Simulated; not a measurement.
Program: an electronic-structure code.

Input file:

```yaml
crystal:
  lattice:
    - [6.4276, 0.0, 0.0]
    - [0.0, 6.4276, 0.0]
    - [0.0, 0.0, 18.535618]
  atoms:
    - { symbol: Si, position: [-0.00264938, 1.14e-06, 0.19101404] }
    - { symbol: Si, position: [0.25, 0.25, 0.123777] }
    - { symbol: W, position: [0.0, 0.0, 0.0539502] }
    - { symbol: Si, position: [0.26640842, 0.22624454, 0.40637213] }
    - { symbol: Si, position: [0.00147975, 1.76e-06, 0.33486881] }
    - { symbol: W, position: [0.2475322, 0.25227357, 0.26345445] }
    - { symbol: Si, position: [-0.00090318, 0.49999732, 0.19299282] }
    - { symbol: Si, position: [0.25, 0.75, 0.123777] }
    - { symbol: W, position: [0.0, 0.5, 0.0539502] }
    - { symbol: Si, position: [0.26641184, 0.77375345, 0.40637278] }
    - { symbol: Si, position: [0.01291516, 0.49999675, 0.34611812] }
    - { symbol: W, position: [0.24752746, 0.74772947, 0.26345544] }
    - { symbol: Si, position: [0.50084555, -1.28e-06, 0.19224574] }
    - { symbol: Si, position: [0.75, 0.25, 0.123777] }
    - { symbol: W, position: [0.5, 0.0, 0.0539502] }
    - { symbol: Si, position: [0.65976539, 0.29539852, 0.41849217] }
    - { symbol: Si, position: [0.50266217, 6.0e-08, 0.33251317] }
    - { symbol: W, position: [0.7510435, 0.25113007, 0.26808389] }
    - { symbol: Si, position: [0.50215167, 0.5000011, 0.18963288] }
    - { symbol: Si, position: [0.75, 0.75, 0.123777] }
    - { symbol: W, position: [0.5, 0.5, 0.0539502] }
    - { symbol: Si, position: [0.65977451, 0.70460946, 0.41849209] }
    - { symbol: Si, position: [0.49714671, 0.50000017, 0.32600534] }
    - { symbol: W, position: [0.75104918, 0.74886764, 0.2680845] }
    - { symbol: "N", position: [0.10693637, -2.49e-06, 0.42707707] }
basis:
  ecutwfc: 420.0
kpoints:
  mp_grid: { grid: [3, 3, 1] }
hamiltonian:
  xc: pbe
  pseudopotentials: { kind: paw, paw: { folder: soft_1 } }
scf:
  occupations: { method: fermi_dirac, width: 0.15 }
  lower_state_search: "off"
  max_iter: 95
neb:
  images: 3
  f_tol: 0.05
  max_iterations: 8
  order_check: false
  constraints: [{ sites: [1, 2, 7, 8, 13, 14, 19, 20] }]
  final_atoms:
    - { symbol: Si, position: [0.00084555, -1.28e-06, 0.19224574] }
    - { symbol: Si, position: [0.25, 0.25, 0.123777] }
    - { symbol: W, position: [0.0, 0.0, 0.0539502] }
    - { symbol: Si, position: [0.15976539, 0.29539852, 0.41849217] }
    - { symbol: Si, position: [0.00266217, 6.0e-08, 0.33251317] }
    - { symbol: W, position: [0.2510435, 0.25113007, 0.26808389] }
    - { symbol: Si, position: [0.00215167, 0.5000011, 0.18963288] }
    - { symbol: Si, position: [0.25, 0.75, 0.123777] }
    - { symbol: W, position: [0.0, 0.5, 0.0539502] }
    - { symbol: Si, position: [0.15977451, 0.70460946, 0.41849209] }
    - { symbol: Si, position: [-0.00285329, 0.50000017, 0.32600534] }
    - { symbol: W, position: [0.25104918, 0.74886764, 0.2680845] }
    - { symbol: Si, position: [0.49735062, 1.14e-06, 0.19101404] }
    - { symbol: Si, position: [0.75, 0.25, 0.123777] }
    - { symbol: W, position: [0.5, 0.0, 0.0539502] }
    - { symbol: Si, position: [0.76640842, 0.22624454, 0.40637213] }
    - { symbol: Si, position: [0.50147975, 1.76e-06, 0.33486881] }
    - { symbol: W, position: [0.7475322, 0.25227357, 0.26345445] }
    - { symbol: Si, position: [0.49909682, 0.49999732, 0.19299282] }
    - { symbol: Si, position: [0.75, 0.75, 0.123777] }
    - { symbol: W, position: [0.5, 0.5, 0.0539502] }
    - { symbol: Si, position: [0.76641184, 0.77375345, 0.40637278] }
    - { symbol: Si, position: [0.51291516, 0.49999675, 0.34611812] }
    - { symbol: W, position: [0.74752746, 0.74772947, 0.26345544] }
    - { symbol: "N", position: [0.60693637, -2.49e-06, 0.42707707] }
  optimiser: cg
```

Command:

```bash
$ dft run input.yaml --threads 4 --pin off --max-ram 10240MiB --backend cpu --events-out ev --progress --plain --runs-dir out
```

Question: Does this input run?

Answer: The input was rejected before any iteration.

```
Error: YAML parse error: error: line 75 column 14: unknown variant `cg`, expected one of quadratic_models, fire, lbfgs
  --> <input>:75:14
   |
73 |     - { symbol: W, position: [0.74752746, 0.74772947, 0.26345544] }
74 |     - { symbol: "N", position: [0.60693637, -2.49e-06, 0.42707707] }
75 |   optimiser: cg
   |              ^ unknown variant `cg`, expected one of quadratic_models, fire, lbfgs
76 | checkpoint: { write: ck, compress: false, write_wavefunctions: false, write_ev…
```

Time and hardware: the PBE path search behind this (25 atoms in its input) lasted 0.02 s of wall time on 4 threads of Arm Neoverse V2. The host was shared, and the program was a development build.
